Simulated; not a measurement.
# YS: LDA, GGA and meta-GGA on one cell

Aim: hold the geometry of YS and change the functional (LDA, PBEsol, r²SCAN), with LAPW and PAW, to see how pressure and electronic structure move.

Method: DFT, scalar-relativistic, functionals as named in each step.

### 1 Starting point

It takes space group Fm-3m (No. 225, cubic). The conventional cell has a = 5.487 Å, b = 5.487 Å, c = 5.487 Å, α = 90.00°, β = 90.00°, γ = 90.00°. Y (site symmetry m-3m) is surrounded by 6 S at 2.74 Å. Around S (site symmetry m-3m) lie 6 Y at 2.74 Å.

As a file:

```xyz
2
Lattice="0.0000 2.7437 2.7437 2.7437 0.0000 2.7437 2.7437 2.7437 0.0000" Properties=species:S:1:pos:R:3 pbc="T T T"
Y     2.7437    2.7437    2.7437
S     0.0000    0.0000    0.0000
```

Atoms are numbered in the order of the input: Y1, S2.

### 2 LDA, LAPW

Input file input.yaml:

```yaml
crystal:
  lattice:
    - [0.0, 2.74365, 2.74365]
    - [2.74365, 0.0, 2.74365]
    - [2.74365, 2.74365, 0.0]
  atoms:
    - { symbol: "Y", position: [0.5, 0.5, 0.5] }
    - { symbol: S, position: [0.0, 0.0, 0.0] }
kpoints:
  mp_grid: { grid: [10, 10, 10] }
  band_path:
    path:
      - [0.0, 0.0, 0.0]
      - [0.5, 0.0, 0.5]
      - [0.625, 0.25, 0.625]
      - [0.375, 0.375, 0.75]
      - [0.0, 0.0, 0.0]
      - [0.5, 0.5, 0.5]
      - [0.5, 0.25, 0.75]
      - [0.5, 0.0, 0.5]
    npoints: 5
scf:
  occupations: { method: fermi_dirac, width: 0.02 }
hamiltonian:
  xc: lda
  pseudopotentials: { kind: all_electron, lapw: { basis_error: 0.001 } }
output:
  forces: true
  stress: true
  eigenvalues: true
```

Log, cut to the lines that bear on the results:

```text
LAPW: plane waves up to 7.078 Å⁻¹, error target 1.0e-3 eV per atom; small_component_spin mean_spin; S in spheres of 1.258 Å, 14 of its electrons in bands, Dirac shells []; Y in spheres of 1.485 Å, 27 of its electrons in bands, Dirac shells []
[...]
Pseudopotentials: kind: all_electron
Pseudopotential: Y, LAPW, valence charge 27, Koelling and Harmon's equation, gaussian nucleus
Pseudopotential: S, LAPW, valence charge 14, Koelling and Harmon's equation, gaussian nucleus
Functional definition: SPW92
[...]
Crystal: 2 atoms, lattice volume = 41.306 Å³
Basis set: ecut = 190.8513492095784 eV, 259 PW (Γ), exchange–correlation at level 2
Bands: 25, of which v1, the nominal top of the filled ones, is band 21 counted from 1 (20 counted from 0)
Symmetry: 48 space group operations
Space group: Fm-3m (ITA 225), of the structure as read, at distance tolerance 3.5e-5 Å
k-points: 47 of 1000
[...]
SCF iter   1: F=—  HF=-102851.170923 eV  |F-HF|=—  |Δ(HF+E_count)|=         —  Δρ=2.73e-2  dr2=5.97e-1  ethr=1.45e-3  ⟨swp⟩=2.0  Hψ=7441  notcnv=0
[...]
SCF iter   9: F=-102850.960725 eV  HF=-102850.960725 eV  |F-HF|=5.47e-8  |Δ(HF+E_count)|=   6.72e-9  Δρ=1.01e-5  dr2=7.47e-8  ethr=1.10e-9  ⟨swp⟩=2.0  Hψ=3558  notcnv=0
[...]
NSCF: frozen V_eff on 36 k-points
SCF converged after 9 iterations
Free energy (F): -102850.960725 eV
[...]
E sigma→0 (E₀):  -102850.959908 eV
Entropy (-TS):   -0.001634 eV (-0.817 meV/atom)
Fermi energy:    13.755036 eV
[...]
--- Forces (eV/Å), atoms counted from 1 ---
  atom   1  Y     -0.00000000    -0.00000000    -0.00000000
  atom   2  S      0.00000000    -0.00000000    -0.00000000
[...]
--- Stress (GPa, compression-positive) ---
       -3.897212      -0.000000      -0.000000
       -0.000000      -3.897212      -0.000000
       -0.000000      -0.000000      -3.897212
  P = ⅓ Tr σ = -3.8972 GPa (-38.972 kbar)
--- Band table (eV; the first three rows and the last of 47) ---
  k-point 0: bands = ["-267.4218", "-267.4218", "-267.4218", "-192.1919", "-137.8833", "-137.8833", "-137.8833", "-132.6706", "-132.6706", "-132.6675", "-132.6675", "-132.6675", "-29.4650", "-9.4436", "-9.4436", "-9.4436", "-1.2866", "10.3784", "10.3784", "10.3784", "13.5260", "13.5260", [...]
[...]
```

Run time: 6.2 s. Hardware: 1 thread, shared host.

This run gives: pressure -3.90 GPa; no gap.

### 3 LDA, PAW

input.yaml, as its differences from that of step 2:

```diff
@@ -25,3 +25,3 @@
   xc: lda
-  pseudopotentials: { kind: all_electron, lapw: { basis_error: 0.001 } }
+  pseudopotentials: { kind: paw }
 output:
@@ -30 +30,2 @@
   eigenvalues: true
+  efg: { contact_densities: true }
```

Log, cut to the lines that bear on the results:

```text
Y: output.efg is read without spin–orbit coupling, which moves field gradients at and beside such atoms by some per cent and up to a factor of two; PAW files take it under magnetization.noncollinear and magnetization.spin_orbit
[...]
Pseudopotentials: kind: paw
Pseudopotential: Y, paw, valence charge 11, recommended cutoff 420 eV (normal)
Pseudopotential: S, paw, valence charge 6, recommended cutoff 420 eV (normal)
[... 1 set-up line as earlier in the session ...]
[...]
Crystal: 2 atoms, lattice volume = 41.306 Å³
Basis set: ecut = 420 eV, 869 PW (Γ)
Bands: 13, of which v1, the nominal top of the filled ones, is band 9 counted from 1 (8 counted from 0)
[... 2 set-up lines as earlier in the session ...]
k-points: 47 of 1000
[...]
--- Forces (eV/Å), atoms counted from 1 ---
  atom   1  Y      0.00000000    -0.00000000     0.00000000
  atom   2  S      0.00000000    -0.00000000     0.00000000
[...]
--- Stress (GPa, compression-positive) ---
       -3.912269      -0.000000      -0.000000
       -0.000000      -3.912269       0.000000
       -0.000000       0.000000      -3.912269
  P = ⅓ Tr σ = -3.9123 GPa (-39.123 kbar)
--- PAW observables at the nuclei: V_zz in 10²¹ V/m², potentials from the cell's mean, atoms counted from 1 ---
  atom   1  Y  V_zz =    +0.000000   η = 0.0000   by run symmetry: forbidden
            electrostatic potential = -5717.189237 V   contact ρ = 441917.578428 e/Å³
  atom   2  S  V_zz =    +0.000000   η = 0.0000   by run symmetry: forbidden
            electrostatic potential = -1637.591934 V   contact ρ = 19600.366793 e/Å³
--- Band table (eV; the first three rows and the last of 47) ---
  k-point 0: bands = ["-31.0415", "-11.0227", "-11.0227", "-11.0227", "-2.8630", "8.8031", "8.8031", "8.8031", "11.9500", "11.9500", "11.9500", "12.7899", "12.7899"]
[...]
```

Run time: 2.1 s. Hardware: 1 thread, shared host.

Result: pressure -3.91 GPa; no gap.

### 4 PBEsol, LAPW

input.yaml, as its differences from that of step 3:

```diff
@@ -24,4 +24,4 @@
 hamiltonian:
-  xc: lda
-  pseudopotentials: { kind: paw }
+  xc: pbesol
+  pseudopotentials: { kind: all_electron, lapw: { basis_error: 0.001 } }
 output:
@@ -30,2 +30 @@
   eigenvalues: true
-  efg: { contact_densities: true }
```

Log, cut to the lines that bear on the results:

```text
LAPW: plane waves up to 7.091 Å⁻¹, error target 1.0e-3 eV per atom; small_component_spin mean_spin; S in spheres of 1.255 Å, 14 of its electrons in bands, Dirac shells []; Y in spheres of 1.489 Å, 27 of its electrons in bands, Dirac shells []
[...]
[... 3 set-up lines as earlier in the session ...]
Functional definition: PBEsol
[...]
Crystal: 2 atoms, lattice volume = 41.306 Å³
Basis set: ecut = 191.5820762350782 eV, 259 PW (Γ), exchange–correlation at level 2
Bands: 25, of which v1, the nominal top of the filled ones, is band 21 counted from 1 (20 counted from 0)
[... 2 set-up lines as earlier in the session ...]
k-points: 47 of 1000
[...]
the basis was enlarged: its passes take 208.9 KiB over the memory plan, 1 of 1 planned eigensolver slots
[...]
SCF iter   6: F=-102915.541276 eV  HF=-102915.541276 eV  |F-HF|=5.63e-8  |Δ(HF+E_count)|=   1.94e-6  Δρ=9.79e-6  dr2=2.20e-8  ethr=3.36e-9  ⟨swp⟩=2.2  Hψ=3568  notcnv=0
[...]
NSCF: frozen V_eff on 36 k-points
SCF converged after 6 iterations
Free energy (F): -102915.541276 eV
[...]
E sigma→0 (E₀):  -102915.540447 eV
Entropy (-TS):   -0.001657 eV (-0.828 meV/atom)
Fermi energy:    13.914348 eV
[...]
--- Forces (eV/Å), atoms counted from 1 ---
  atom   1  Y     -0.00000000     0.00000000     0.00000000
  atom   2  S      0.00000000    -0.00000000     0.00000000
[...]
--- Stress (GPa, compression-positive) ---
       -1.522426       0.000000      -0.000000
        0.000000      -1.522426       0.000000
       -0.000000       0.000000      -1.522426
  P = ⅓ Tr σ = -1.5224 GPa (-15.224 kbar)
--- Band table (eV; the first three rows and the last of 47) ---
[... band rows left out ...]
[...]
```

Run time: 5.9 s. Hardware: 1 thread, shared host.

In short: pressure -1.52 GPa; no gap.

### 5 PBEsol, PAW

input.yaml, as its differences from that of step 4:

```diff
@@ -25,3 +25,3 @@
   xc: pbesol
-  pseudopotentials: { kind: all_electron, lapw: { basis_error: 0.001 } }
+  pseudopotentials: { kind: paw }
 output:
@@ -30 +30,2 @@
   eigenvalues: true
+  efg: { contact_densities: true }
```

Log, cut to the lines that bear on the results:

```text
Y: output.efg is read without spin–orbit coupling, which moves field gradients at and beside such atoms by some per cent and up to a factor of two; PAW files take it under magnetization.noncollinear and magnetization.spin_orbit
[...]
[... 4 set-up lines as earlier in the session ...]
[...]
Crystal: 2 atoms, lattice volume = 41.306 Å³
Basis set: ecut = 420 eV, 869 PW (Γ), exchange–correlation on 54×54×54 points (8 copies of the dense FFT grid, shifted against one another)
Bands: 13, of which v1, the nominal top of the filled ones, is band 9 counted from 1 (8 counted from 0)
[... 2 set-up lines as earlier in the session ...]
k-points: 47 of 1000
[...]
--- Forces (eV/Å), atoms counted from 1 ---
  atom   1  Y      0.00000000    -0.00000000    -0.00000000
  atom   2  S     -0.00000000     0.00000000    -0.00000000
[...]
--- Stress (GPa, compression-positive) ---
       -1.530901       0.000000      -0.000000
       -0.000000      -1.530901       0.000000
       -0.000000      -0.000000      -1.530901
  P = ⅓ Tr σ = -1.5309 GPa (-15.309 kbar)
--- PAW observables at the nuclei: V_zz in 10²¹ V/m², potentials from the cell's mean, atoms counted from 1 ---
  atom   1  Y  V_zz =    +0.000000   η = 0.0000   by run symmetry: forbidden
            electrostatic potential = -5716.881349 V   contact ρ = 443140.562421 e/Å³
  atom   2  S  V_zz =    -0.000000   η = 0.0000   by run symmetry: forbidden
            electrostatic potential = -1637.206856 V   contact ρ = 19696.847533 e/Å³
--- Band table (eV; the first three rows and the last of 47) ---
  k-point 0: bands = ["-30.9103", "-10.8763", "-10.8763", "-10.8763", "-2.7626", "8.9313", "8.9313", "8.9313", "12.1229", "12.1229", "12.1229", "12.9647", "12.9647"]
[...]
```

Wall time 2.6 s (1 thread, shared host).

This run gives: pressure -1.53 GPa; no gap.

### 6 r²SCAN, LAPW

input.yaml, as its differences from that of step 5:

```diff
@@ -24,4 +24,4 @@
 hamiltonian:
-  xc: pbesol
-  pseudopotentials: { kind: paw }
+  xc: r2scan
+  pseudopotentials: { kind: all_electron, lapw: { basis_error: 0.001 } }
 output:
@@ -30,2 +30 @@
   eigenvalues: true
-  efg: { contact_densities: true }
```

Log, cut to the lines that bear on the results:

```text
LAPW: plane waves up to 7.094 Å⁻¹, error target 1.0e-3 eV per atom; small_component_spin mean_spin; S in spheres of 1.253 Å, 14 of its electrons in bands, Dirac shells []; Y in spheres of 1.491 Å, 27 of its electrons in bands, Dirac shells []
[...]
[... 3 set-up lines as earlier in the session ...]
Functional definition: r2SCAN
[...]
Crystal: 2 atoms, lattice volume = 41.306 Å³
Basis set: ecut = 191.75285138350426 eV, 259 PW (Γ), exchange–correlation at level 3
Bands: 25, of which v1, the nominal top of the filled ones, is band 21 counted from 1 (20 counted from 0)
[... 2 set-up lines as earlier in the session ...]
k-points: 47 of 1000
[...]
the basis was enlarged: its passes take 2.8 MiB over the memory plan, 1 of 1 planned eigensolver slots
[...]
SCF iter   7: F=-103005.371016 eV  HF=-103005.371016 eV  |F-HF|=2.61e-8  |Δ(HF+E_count)|=   2.58e-5  Δρ=1.02e-5  dr2=7.08e-8  dr2_τ=3.64e-8  ethr=2.41e-9  ⟨swp⟩=3.0  Hψ=3969  notcnv=0
[...]
NSCF: frozen V_eff on 36 k-points
SCF converged after 7 iterations
Free energy (F): -103005.371016 eV
[...]
E sigma→0 (E₀):  -103005.370087 eV
Entropy (-TS):   -0.001859 eV (-0.929 meV/atom)
Fermi energy:    14.299204 eV
[...]
--- Forces (eV/Å), atoms counted from 1 ---
  atom   1  Y     -0.00000000    -0.00000000     0.00000000
  atom   2  S      0.00000000    -0.00000000    -0.00000000
[...]
--- Stress (GPa, compression-positive) ---
        2.193049      -0.000000      -0.000000
       -0.000000       2.193049       0.000000
       -0.000000       0.000000       2.193049
  P = ⅓ Tr σ = 2.1930 GPa (21.930 kbar)
--- Band table (eV; the first three rows and the last of 47) ---
[... band rows left out ...]
[...]
```

It took 6.5 s on 1 thread, shared host.

Read from it: pressure 2.19 GPa; no gap.

### 7 r²SCAN, PAW

input.yaml, as its differences from that of step 6:

```diff
@@ -25,3 +25,3 @@
   xc: r2scan
-  pseudopotentials: { kind: all_electron, lapw: { basis_error: 0.001 } }
+  pseudopotentials: { kind: paw }
 output:
@@ -30 +30,2 @@
   eigenvalues: true
+  efg: { contact_densities: true }
```

Log, cut to the lines that bear on the results:

```text
Y: output.efg is read without spin–orbit coupling, which moves field gradients at and beside such atoms by some per cent and up to a factor of two; PAW files take it under magnetization.noncollinear and magnetization.spin_orbit
[...]
[... 1 set-up line as earlier in the session ...]
Pseudopotential: Y, paw, valence charge 11, recommended cutoff 500 eV (meta_gga)
Pseudopotential: S, paw, valence charge 6, recommended cutoff 500 eV (meta_gga)
[... 1 set-up line as earlier in the session ...]
[...]
Crystal: 2 atoms, lattice volume = 41.306 Å³
Basis set: ecut = 500 eV, 1067 PW (Γ), exchange–correlation on 120×120×120 points (64 copies of the dense FFT grid, shifted against one another)
Bands: 13, of which v1, the nominal top of the filled ones, is band 9 counted from 1 (8 counted from 0)
[... 2 set-up lines as earlier in the session ...]
k-points: 47 of 1000
[...]
--- Forces (eV/Å), atoms counted from 1 ---
  atom   1  Y      0.00000000    -0.00000000    -0.00000000
  atom   2  S     -0.00000000     0.00000000    -0.00000000
[...]
--- Stress (GPa, compression-positive) ---
        2.195800       0.000000       0.000000
        0.000000       2.195800       0.000000
       -0.000000      -0.000000       2.195800
  P = ⅓ Tr σ = 2.1958 GPa (21.958 kbar)
--- PAW observables at the nuclei: V_zz in 10²¹ V/m², potentials from the cell's mean, atoms counted from 1 ---
  atom   1  Y  V_zz =    -0.000000   η = 0.0000   by run symmetry: forbidden
            electrostatic potential = -5716.389937 V   contact ρ = 443549.844039 e/Å³
  atom   2  S  V_zz =    -0.000000   η = 0.0000   by run symmetry: forbidden
            electrostatic potential = -1637.136438 V   contact ρ = 19733.724194 e/Å³
--- Band table (eV; the first three rows and the last of 47) ---
  k-point 0: bands = ["-32.4049", "-11.6845", "-11.6845", "-11.6845", "-3.3726", "8.7926", "8.7926", "8.7926", "12.5117", "12.5117", "12.5117", "13.3947", "13.3947"]
[...]
```

Wall time 4 s (1 thread, shared host).

This run gives: pressure 2.20 GPa; no gap.

### 8 Comparison

| run | pressure (GPa) | SCF cycles, all passes | time |
| --- | --- | --- | --- |
| LDA, LAPW | -3.90 | 9 | 6.2 s |
| LDA, PAW | -3.91 | 6 | 2.1 s |
| PBEsol, LAPW | -1.52 | 6 | 5.9 s |
| PBEsol, PAW | -1.53 | 8 | 2.6 s |
| r²SCAN, LAPW | 2.19 | 7 | 6.5 s |
| r²SCAN, PAW | 2.20 | 7 | 4 s |

### 9 Results

| quantity | value |
| --- | --- |
| pressure, LDA (LAPW) | -3.90 GPa |
| pressure, PBEsol (LAPW) | -1.52 GPa |
| pressure, r²SCAN (LAPW) | 2.19 GPa |

LAPW pressures run LDA (-3.9 GPa) < PBEsol (-1.5 GPa) < r²SCAN (2.2 GPa); a lower pressure means a smaller equilibrium volume. Over the pairs set side by side here (LDA, PBEsol, r²SCAN), PAW stays within 0.02 GPa of LAPW. 
